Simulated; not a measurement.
**MnCH₂ (sextet): inputs that go wrong at distance Mn1–C2 = 1.832 Å**

4 inputs are run for MnCH₂ (sextet) as typed; the log has to tell whether the result can be used and what must change.

Program: an electronic-structure code, Gaussian basis. Level of theory: the settings change from run to run. These are calculated values, not measurements.

19 further runs of the same task are left out: 2 for a mislabelled method, 1 for a known fault of the program, 13 that didn't finish, 3 set aside as unsound or not needed.

## (1) The geometry

The geometry derives from a PBE0/def2-TZVP stationary point (not a proven minimum). One bond is set to the value named and the two fragments are kept rigid.

4 atoms, charge 0, spin multiplicity 6.

Atoms are counted from 1 here; the program's logs count them from 0.

Bond lengths: Mn1–C2 1.832 Å, C2–H3 1.096 Å, C2–H4 1.096 Å. Angles: Mn1–C2–H3 125.6°, Mn1–C2–H4 125.6°, H3–C2–H4 108.7°.

## (2) Attempt 1

Input file in.yaml:

```yaml
crystal:
  periodic: [false, false, false]
  atoms:
    - {symbol: Mn, position_ang: [0.000000, 0.000000, 0.391274]}
    - {symbol: C, position_ang: [0.000000, 0.000000, -1.440726]}
    - {symbol: H, position_ang: [0.000000, 0.890458, -2.079332]}
    - {symbol: H, position_ang: [0.000000, -0.890458, -2.079332]}
basis:
  gaussian: {orbitals: STO-3G}
magnetization: {spin_polarized: false, initial_magnetization: 5}
correlation: {method: sc_nevpt2, electrons: outside_noble_gas, active_space: {window: {electrons: 7, orbitals: 6}}}
output: {forces: true}
```

On the command line:

```bash
dft run in.yaml --threads 1 --pin off --events-out ev --progress --plain --max-ram 2393MiB
```

Log:

```text
Functional definition: HF
  name "HF"
  cite "Fock, Z. Phys. 61, 126 (1930) doi:10.1007/BF01340294"
  parent pbe
  exchange = exact_x
  correlation = 0
339 factors; integrals over basis functions are off by at most 1.1e-3 eV
mean field evaluation 1: about -31959.5831 eV, gradient 6.9e1 eV
mean field evaluation 2: about -31960.0547 eV, gradient 6.9e1 eV
mean field evaluation 4: about -31971.7714 eV, gradient 5.9e1 eV
mean field evaluation 8: about -31990.5559 eV, gradient 3.8e1 eV
mean field evaluation 16: about -31997.7037 eV, gradient 6.8e0 eV
mean field evaluation 32: about -31959.5831 eV, gradient 6.9e1 eV
mean field evaluation 64: about -32004.5805 eV, gradient 3.1e-1 eV
mean field evaluation 96: about -32004.5331 eV, gradient 1.1e0 eV
mean field evaluation 128: about -31997.8671 eV, gradient 1.8e0 eV
mean field evaluation 160: about -32004.6835 eV, gradient 3.2e-1 eV
mean field evaluation 192: about -32002.7496 eV, gradient 8.9e-4 eV
mean field -32004.57559812 eV, -1176.1464597505 hartree, gradient 1.6e-6 eV, S^2 8.750000; 17 other end points of the search recorded, 0 dependent functions left out
reference -32004.57559812 eV, -1176.1464597505 hartree; 19, 14 occupied and 6, 11 virtual orbitals, 339 factors
state -32004.57559812 eV, -1176.1464597505 hartree
state -32004.57559812 eV, -1176.1464597505 hartree; corrected -32006.29579668 eV, -1176.2096758817 hartree
WARN: 1 active orbitals are nearly empty or full. The corrections depend on them more than the energy does, and are more stable in an active space without them
the calculation of the forces begins
Error: an active orbital is full or empty, and SC-NEVPT2 has no forces then: leave it out of the active space
```

Run time: 2.9 s. Hardware: 1 thread of Intel Xeon Platinum 8488C, shared host.

What is wrong: The run stopped with an error. It says: «an active orbital is full or empty, and SC-NEVPT2 has no forces then: leave it out of the active space». Cure: drop the forces, or choose an active space whose orbitals are all partly filled.

## (3) Attempt 2

Input file in.yaml:

```yaml
crystal:
  periodic: [false, false, false]
  atoms:
    - {symbol: Mn, position_ang: [0.000000, 0.000000, 0.391274]}
    - {symbol: C, position_ang: [0.000000, 0.000000, -1.440726]}
    - {symbol: H, position_ang: [0.000000, 0.890458, -2.079332]}
    - {symbol: H, position_ang: [0.000000, -0.890458, -2.079332]}
basis:
  gaussian: {orbitals: def2-SVP}
magnetization: {spin_polarized: false, initial_magnetization: 5}
correlation: {method: sc_nevpt2, electrons: outside_noble_gas}
```

Same command.

Log:

```text
Error: this correlation method needs an active space: name one as the reference
```

It took 0.03 s on 1 thread of Intel Xeon Platinum 8488C, shared host.

Diagnosis: The run was refused. This method needs an active space and has none. To mend it, add an active_space block.

## (4) Attempt 3

Input file in.yaml:

```yaml
crystal:
  periodic: [false, false, false]
  atoms:
    - {symbol: Mn, position_ang: [0.000000, 0.000000, 0.391274]}
    - {symbol: C, position_ang: [0.000000, 0.000000, -1.440726]}
    - {symbol: H, position_ang: [0.000000, 0.890458, -2.079332]}
    - {symbol: H, position_ang: [0.000000, -0.890458, -2.079332]}
basis:
  gaussian: {orbitals: "6-31G*"}
magnetization: {spin_polarized: false, initial_magnetization: 5}
correlation: {method: fic_mrcisd_q, electrons: outside_noble_gas, active_space: {window: {electrons: 7, orbitals: 7}, states: [{multiplicity: 6, irrep: Sigma, weights: [1]}]}}
```

Same command.

Log:

```text
Functional definition: HF
  name "HF"
  cite "Fock, Z. Phys. 61, 126 (1930) doi:10.1007/BF01340294"
  parent pbe
  exchange = exact_x
  correlation = 0
964 factors; integrals over basis functions are off by at most 1.6e-7 eV
mean field evaluation 1: about -32338.3813 eV, gradient 2.9e1 eV
mean field evaluation 2: about -32338.4105 eV, gradient 2.9e1 eV
mean field evaluation 4: about -32340.9421 eV, gradient 1.2e1 eV
mean field evaluation 8: about -32342.1148 eV, gradient 4.7e0 eV
mean field evaluation 16: about -32342.6883 eV, gradient 8.6e-3 eV
mean field evaluation 32: about -32342.6895 eV, gradient 6.0e-2 eV
mean field evaluation 64: about -32341.6062 eV, gradient 1.2e1 eV
mean field evaluation 96: about -32340.8256 eV, gradient 2.6e0 eV
mean field evaluation 128: about -32341.1404 eV, gradient 7.2e-5 eV
mean field evaluation 160: about -32342.5855 eV, gradient 2.4e0 eV
mean field -32342.68952719 eV, -1188.5719174619 hartree, gradient 2.8e-6 eV, S^2 8.750000; 10 other end points of the search recorded, 0 dependent functions left out
reference -32342.68826630 eV, -1188.5718711252 hartree; 19, 14 occupied and 36, 41 virtual orbitals, 964 factors
Error: the irrep Sigma is not accepted for these orbitals, which take A1, B1, B2, A2, or 1 to 4
```

Run time: 7 s. Hardware: 1 thread of Intel Xeon Platinum 8488C, shared host.

What is wrong: The run stopped with an error. The symmetry label isn't in the molecule's group. To mend it, name an irrep that the log lists.

## (5) Attempt 4

Input file in.yaml:

```yaml
crystal:
  periodic: [false, false, false]
  atoms:
    - {symbol: Mn, position_ang: [0.000000, 0.000000, 0.391274]}
    - {symbol: C, position_ang: [0.000000, 0.000000, -1.440726]}
    - {symbol: H, position_ang: [0.000000, 0.890458, -2.079332]}
    - {symbol: H, position_ang: [0.000000, -0.890458, -2.079332]}
basis:
  gaussian: {orbitals: def2-SVP, fitting: {mean_field: def2-universal-jkfit}}
magnetization: {spin_polarized: false, initial_magnetization: 5}
correlation: {active_space: {window: {electrons: 19, orbitals: 14}}}
```

Launched as before.

Log:

```text
Functional definition: HF
  name "HF"
  cite "Fock, Z. Phys. 61, 126 (1930) doi:10.1007/BF01340294"
  parent pbe
  exchange = exact_x
  correlation = 0
375 factors; integrals over basis functions are off by at most 2.3e-1 eV
mean field evaluation 1: about -32337.3816 eV, gradient 2.6e1 eV
mean field evaluation 2: about -32338.3808 eV, gradient 2.2e1 eV
mean field evaluation 4: about -32340.0263 eV, gradient 3.5e0 eV
mean field evaluation 8: about -32340.1691 eV, gradient 3.4e0 eV
mean field evaluation 16: about -32341.0036 eV, gradient 2.4e0 eV
mean field evaluation 32: about -32341.0049 eV, gradient 4.3e-5 eV
mean field evaluation 64: about -32339.8756 eV, gradient 7.0e-1 eV
mean field evaluation 96: about -32339.6560 eV, gradient 1.1e0 eV
mean field evaluation 128: about -32338.3776 eV, gradient 2.2e1 eV
mean field evaluation 160: about -32341.0049 eV, gradient 6.9e-6 eV
mean field -32341.03296144 eV, -1188.5110397934 hartree, gradient 2.1e-6 eV, S^2 8.750000; 18 other end points of the search recorded, 0 dependent functions left out
reference -32341.03296144 eV, -1188.5110397934 hartree; 19, 14 occupied and 36, 41 virtual orbitals, 375 factors
```

Wall time 99 s (1 thread of Intel Xeon Platinum 8488C, shared host).

**Diagnosis.** The run was cut at its time limit. The job is too large for the time given. Cure: a smaller basis or space, or a lower level; a longer limit helps only where the log shows it near its end.

## (6) How the runs ended

```
attempt                   level                  ended                                                                                                   cause    time
      1      NEVPT2(7,6)/STO-3G    stopped by an error  an active orbital is full or empty, and SC-NEVPT2 has no forces then: leave it out of the active space   2.9 s
      2    'sc_nevpt2'/def2-SVP                refused                                                          this method needs an active space and has none  0.03 s
      3    MRCISD+Q(7,7)/6-31G*    stopped by an error                                                        the symmetry label isn't in the molecule's group     7 s
      4  CASSCF(19,14)/def2-SVP  cut at its time limit                                                                 the job is too large for the time given    99 s
```

2 stopped by an error, 1 refused, 1 cut at its time limit.
